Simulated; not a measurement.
# AlAs+ (quartet): correlated methods under varied settings, part 2 of 2

Gaussian basis; the settings change from run to run. The steps go on from the part before.

## (7) CCSD on ROHF/cc-pVDZ

Input file in.yaml:

```yaml
crystal:
  periodic: [false, false, false]
  atoms:
    - {symbol: Al, position_ang: [0.000000, 0.000000, 0.000000]}
    - {symbol: As, position_ang: [0.000000, 0.000000, 2.582200]}
basis:
  gaussian: {orbitals: cc-pVDZ}
total_charge: 1
magnetization: {spin_polarized: false, initial_magnetization: 3}
correlation: {method: ccsd, electrons: all}
```

On the command line:

```sh
$ dft run in.yaml --threads 1 --pin off --events-out ev --progress --plain --max-ram 2393MiB
```

The log of the run:

```text
Functional definition: HF
  name "HF"
  cite "Fock, Z. Phys. 61, 126 (1930) doi:10.1007/BF01340294"
  parent pbe
  exchange = exact_x
  correlation = 0
511 factors; integrals over basis functions are off by at most 7.8e-4 eV
mean field evaluation 1: about -67370.1550 eV, gradient 8.1e0 eV
mean field evaluation 2: about -67370.1575 eV, gradient 8.1e0 eV
mean field evaluation 4: about -67370.7722 eV, gradient 8.9e-1 eV
mean field evaluation 8: about -67370.8059 eV, gradient 5.2e-2 eV
mean field evaluation 16: about -67370.7882 eV, gradient 3.7e-1 eV
mean field evaluation 32: about -67366.9239 eV, gradient 4.7e-4 eV
mean field evaluation 64: about -67367.3444 eV, gradient 1.3e-2 eV
mean field evaluation 96: about -67366.5841 eV, gradient 1.8e-2 eV
mean field -67370.80603271 eV, -2475.8314561296 hartree, gradient 4.0e-6 eV, S^2 3.750000; 1 other end points of the search recorded, 0 dependent functions left out
determinant -67370.80603271 eV, -2475.8314561296 hartree, with singles and doubles -67374.87357266 eV, -2475.9809354656 hartree
determinant -67367.34438637 eV, -2475.7042429731 hartree, with singles and doubles -67371.58581791 eV, -2475.8601127070 hartree
reference -67370.80603271 eV, -2475.8314561296 hartree; 24, 21 occupied and 21, 24 virtual orbitals, 511 factors
second order -3.31004420 eV of doubles, -0.07538710 eV of singles
cycle   1  -4.06713838 eV  change    4.0e-4 eV  update   9.7e-4
cycle   2  -4.06727150 eV  change   -1.3e-4 eV  update   6.4e-4
cycle   3  -4.06713604 eV  change    1.4e-4 eV  update   3.0e-4
cycle   4  -4.06717781 eV  change   -4.2e-5 eV  update   1.4e-4
cycle   5  -4.06732615 eV  change   -1.5e-4 eV  update   3.1e-5
cycle   6  -4.06734535 eV  change   -1.9e-5 eV  update   8.6e-6
Total energy: -67374.87337806 eV, -2475.9809283143 hartree
```

Wall time 6 s (1 thread of Arm Neoverse V2, shared host).

From the report: correlation -4.0673 eV; T1 0.013; largest double amplitude 0.09.

## (8) CCSD(T) on UHF/cc-pVTZ-DK

Input file in.yaml:

```yaml
crystal:
  periodic: [false, false, false]
  atoms:
    - {symbol: Al, position_ang: [0.000000, 0.000000, 0.000000]}
    - {symbol: As, position_ang: [0.000000, 0.000000, 2.582200]}
basis:
  gaussian: {orbitals: cc-pVTZ-DK}
total_charge: 1
magnetization: {spin_polarized: true, initial_magnetization: 3}
hamiltonian: {pseudopotentials: {relativity: none}}
correlation: {method: ccsd_t, electrons: outside_noble_gas}
scf: {lower_state_search: full}
output: {forces: true}
```

Launched as before.

The log of the run:

```text
Functional definition: HF
  name "HF"
  cite "Fock, Z. Phys. 61, 126 (1930) doi:10.1007/BF01340294"
  parent pbe
  exchange = exact_x
  correlation = 0
511 factors; integrals over basis functions are off by at most 7.4e-4 eV
mean field evaluation 1: about -66945.8306 eV, gradient 1.0e1 eV
mean field evaluation 2: about -66945.8520 eV, gradient 1.0e1 eV
mean field evaluation 4: about -66946.9006 eV, gradient 1.5e0 eV
mean field evaluation 8: about -66946.9633 eV, gradient 1.9e-1 eV
mean field evaluation 16: about -66946.7431 eV, gradient 5.5e0 eV
mean field evaluation 32: about -66942.6739 eV, gradient 2.6e-6 eV
mean field evaluation 64: about -66946.9641 eV, gradient 1.3e-1 eV
mean field evaluation 96: about -66946.9329 eV, gradient 6.5e-1 eV
mean field evaluation 128: about -66946.8535 eV, gradient 9.9e-1 eV
mean field evaluation 160: about -66939.2499 eV, gradient 4.8e0 eV
mean field evaluation 192: about -66943.1810 eV, gradient 3.6e-1 eV
mean field evaluation 224: about -66942.6739 eV, gradient 3.2e-6 eV
mean field -66946.96449900 eV, -2460.2555670561 hartree, gradient 3.2e-6 eV, S^2 3.799002; 11 other end points of the search recorded, 0 dependent functions left out
determinant -66946.96449900 eV, -2460.2555670561 hartree, with singles and doubles -66950.69186438 eV, -2460.3925452070 hartree
determinant -66942.67392483 eV, -2460.0978913633 hartree, with singles and doubles -66945.50780941 eV, -2460.2020347009 hartree
19 core orbitals not correlated: weight in the atoms' cores, before any rotation towards them, 1.000 or more for the frozen orbitals, at most 0.000 for the correlated occupied ones
reference -66946.96449900 eV, -2460.2555670561 hartree; 5, 2 occupied and 53, 56 virtual orbitals, 511 factors
second order -2.98559091 eV of doubles, -0.00000000 eV of singles
cycle   1  -3.67698242 eV  change   -2.1e-1 eV  update   2.1e-2
cycle   2  -3.68505612 eV  change   -8.1e-3 eV  update   5.3e-3
cycle   3  -3.68772956 eV  change   -2.7e-3 eV  update   2.0e-3
cycle   4  -3.68844852 eV  change   -7.2e-4 eV  update   9.3e-4
cycle   5  -3.68851129 eV  change   -6.3e-5 eV  update   5.0e-4
cycle   6  -3.68860890 eV  change   -9.8e-5 eV  update   2.2e-4
cycle   7  -3.68861216 eV  change   -3.3e-6 eV  update   7.4e-5
cycle   8  -3.68858693 eV  change    2.5e-5 eV  update   3.2e-5
cycle   9  -3.68856943 eV  change    1.7e-5 eV  update   1.3e-5
cycle  10  -3.68856542 eV  change    4.0e-6 eV  update   5.3e-6
cycle  11  -3.68856561 eV  change   -1.9e-7 eV  update   2.1e-6
cycle  12  -3.68856597 eV  change   -3.7e-7 eV  update   7.5e-7
perturbative correction -0.15692640 eV, -0.0057669387 hartree
the calculation of the forces begins
WARN: the results are in doubt because the basis set is contracted for relativity, which is off
Total energy: -66950.80999138 eV, -2460.3968862941 hartree
Atom 0 at     0.000000     0.000000     0.000000 Å, force     0.000000     0.000000     0.090323 eV/Å
Atom 1 at     0.000000     0.000000     2.582200 Å, force    -0.000000     0.000000    -0.090323 eV/Å
Dipole moment:    -0.000000    -0.000000    -1.015889 e Å
In doubt: the basis set is contracted for relativity, which is off
```

Run time: 12 s. Hardware: 1 thread of Arm Neoverse V2, shared host; peak memory 0.27 GiB.

From the report: ⟨S²⟩ of the determinant 3.799 (pure quartet: 3.75); correlation -3.8455 eV; T1 0.024; largest double amplitude 0.08. The program marks this result as in doubt; its last lines say why.

## (9) CCSD(T) on ROHF/aug-cc-pVDZ

Input file in.yaml:

```yaml
crystal:
  periodic: [false, false, false]
  atoms:
    - {symbol: Al, position_ang: [0.000000, 0.000000, 0.000000]}
    - {symbol: As, position_ang: [0.000000, 0.000000, 2.582200]}
basis:
  gaussian: {orbitals: aug-cc-pVDZ}
total_charge: 1
magnetization: {spin_polarized: false, initial_magnetization: 3}
correlation: {method: ccsd_t, electrons: valence}
output: {forces: true}
```

Launched as before.

The log of the run:

```text
Functional definition: HF
  name "HF"
  cite "Fock, Z. Phys. 61, 126 (1930) doi:10.1007/BF01340294"
  parent pbe
  exchange = exact_x
  correlation = 0
699 factors; integrals over basis functions are off by at most 5.5e-4 eV
mean field evaluation 1: about -67370.1935 eV, gradient 8.8e0 eV
mean field evaluation 2: about -67370.1936 eV, gradient 8.8e0 eV
mean field evaluation 4: about -67370.8411 eV, gradient 9.3e-1 eV
mean field evaluation 8: about -67370.8703 eV, gradient 3.9e-2 eV
mean field evaluation 16: about -67370.8412 eV, gradient 9.3e-1 eV
mean field evaluation 32: about -67367.0070 eV, gradient 1.7e-3 eV
mean field evaluation 64: about -67367.1703 eV, gradient 1.3e-3 eV
mean field evaluation 96: about -67367.4094 eV, gradient 8.1e-3 eV
mean field -67370.87038171 eV, -2475.8338209116 hartree, gradient 2.2e-6 eV, S^2 3.750000; 1 other end points of the search recorded, 0 dependent functions left out
determinant -67370.87038171 eV, -2475.8338209116 hartree, with singles and doubles -67374.74167101 eV, -2475.9760881694 hartree
determinant -67367.40957955 eV, -2475.7066387783 hartree, with singles and doubles -67371.45594108 eV, -2475.8553398219 hartree
14 core orbitals not correlated: weight in the atoms' cores, before any rotation towards them, 1.000 or more for the frozen orbitals, at most 0.000 for the correlated occupied ones
reference -67370.87038171 eV, -2475.8338209116 hartree; 10, 7 occupied and 39, 42 virtual orbitals, 699 factors
second order -3.07408616 eV of doubles, -0.07956372 eV of singles
cycle   1  -3.85766415 eV  change   -1.1e-1 eV  update   1.4e-2
cycle   2  -3.86176714 eV  change   -4.1e-3 eV  update   4.4e-3
cycle   3  -3.86247630 eV  change   -7.1e-4 eV  update   1.7e-3
cycle   4  -3.86314678 eV  change   -6.7e-4 eV  update   8.2e-4
cycle   5  -3.86328422 eV  change   -1.4e-4 eV  update   4.2e-4
cycle   6  -3.86341397 eV  change   -1.3e-4 eV  update   1.4e-4
cycle   7  -3.86343609 eV  change   -2.2e-5 eV  update   3.8e-5
cycle   8  -3.86344085 eV  change   -4.8e-6 eV  update   1.6e-5
cycle   9  -3.86344295 eV  change   -2.1e-6 eV  update   7.0e-6
cycle  10  -3.86344435 eV  change   -1.4e-6 eV  update   2.9e-6
cycle  11  -3.86344472 eV  change   -3.8e-7 eV  update   1.1e-6
perturbative correction -0.12101151 eV, -0.0044470909 hartree
the calculation of the forces begins
Total energy: -67374.85483794 eV, -2475.9802469773 hartree
Atom 0 at     0.000000     0.000000     0.000000 Å, force     0.000000    -0.000000    -0.559573 eV/Å
Atom 1 at     0.000000     0.000000     2.582200 Å, force    -0.000000     0.000000     0.559573 eV/Å
Dipole moment:    -0.000000     0.000000    -1.009115 e Å
```

Wall time 16 s (1 thread of Arm Neoverse V2, shared host); peak memory 0.27 GiB.

From the report: correlation -3.9845 eV; T1 0.021; largest double amplitude 0.08.

## (10) CISD/def2-SVPD

Input file in.yaml:

```yaml
crystal:
  periodic: [false, false, false]
  atoms:
    - {symbol: Al, position_ang: [0.000000, 0.000000, 0.000000]}
    - {symbol: As, position_ang: [0.000000, 0.000000, 2.582200]}
basis:
  gaussian: {orbitals: def2-SVPD}
total_charge: 1
magnetization: {spin_polarized: false, initial_magnetization: 3}
hamiltonian: {pseudopotentials: {relativity: none}}
correlation: {active_space: {ras: {orbitals: [7, 3, 38], electrons: 17, max_holes: 2, max_particles: 2}, fixed_orbitals: true}}
output: {forces: true}
```

Same command.

The log of the run:

```text
Functional definition: HF
  name "HF"
  cite "Fock, Z. Phys. 61, 126 (1930) doi:10.1007/BF01340294"
  parent pbe
  exchange = exact_x
  correlation = 0
571 factors; integrals over basis functions are off by at most 8.8e-4 eV
mean field evaluation 1: about -67361.1055 eV, gradient 1.0e1 eV
mean field evaluation 2: about -67361.1296 eV, gradient 1.0e1 eV
mean field evaluation 4: about -67361.7876 eV, gradient 8.5e-1 eV
mean field evaluation 8: about -67361.8113 eV, gradient 2.8e-1 eV
mean field evaluation 16: about -67361.8194 eV, gradient 2.9e-6 eV
mean field -67361.81937586 eV, -2475.5012025819 hartree, gradient 2.9e-6 eV, S^2 3.750000; 0 other end points of the search recorded, 0 dependent functions left out
reference -67361.81937586 eV, -2475.5012025819 hartree; 24, 21 occupied and 38, 41 virtual orbitals, 571 factors
state -67367.83594311 eV, -2475.7223073499 hartree
the calculation of the forces begins
Total energy: -67367.83594311 eV, -2475.7223073499 hartree
Atom 0 at     0.000000     0.000000     0.000000 Å, force     0.000000    -0.000000    -0.407772 eV/Å
Atom 1 at     0.000000     0.000000     2.582200 Å, force    -0.000000     0.000000     0.407772 eV/Å
Dipole moment:    -0.000000    -0.000000    -1.044161 e Å
```

Wall time 1.7 min (1 thread of Arm Neoverse V2, shared host); peak memory 0.32 GiB.

From the report: 232,866 determinants.

## (11) All runs side by side

 † marks a result that the program doubts.

```
                                       level         correlated  functions  energy (eV)     time
HF (ROHF)/def2-mTZVP (beside a point charge)                            58  -67374.4125   0.34 s
                   CCSD(T) on UHF/def2-mTZVP  outside noble gas         58  -67374.9117    3.6 s
                           MP2 on ROHF/6-31G  outside noble gas         42  -67362.9479    1.1 s
           CCSD/cc-pVDZ (on r2SCAN orbitals)            valence         45  -67374.4636    4.8 s
                         CCSDT on UHF/STO-3G                all         27  -66619.1937      9 s
                        CCSD on ROHF/cc-pVDZ                all         45  -67374.8734      6 s
                 CCSD(T) on UHF/cc-pVTZ-DK †  outside noble gas         77  -66950.8100     12 s
                 CCSD(T) on ROHF/aug-cc-pVDZ            valence         63  -67374.8548     16 s
                              CISD/def2-SVPD            valence         62  -67367.8359  1.7 min
```

## (12) Summary of results

The summary covers parts 1 to 2.

| quantity | value |
| --- | --- |
| runs | 9 |
| quickest | HF (ROHF)/def2-mTZVP (beside a point charge), 0.34 s |
| slowest | CISD/def2-SVPD, 1.7 min |

In words: Total energies in different bases, with other cores or another treatment of relativity can't be set against each other. «valence» and «outside noble gas» are the program's key words; the logs give how many orbitals each freezes, and for Ga to Kr the 3d shell needn't follow the word's plain sense. CISD/def2-SVPD took 294 times as long as HF (ROHF)/def2-mTZVP (beside a point charge); the jobs differ in more than the method.
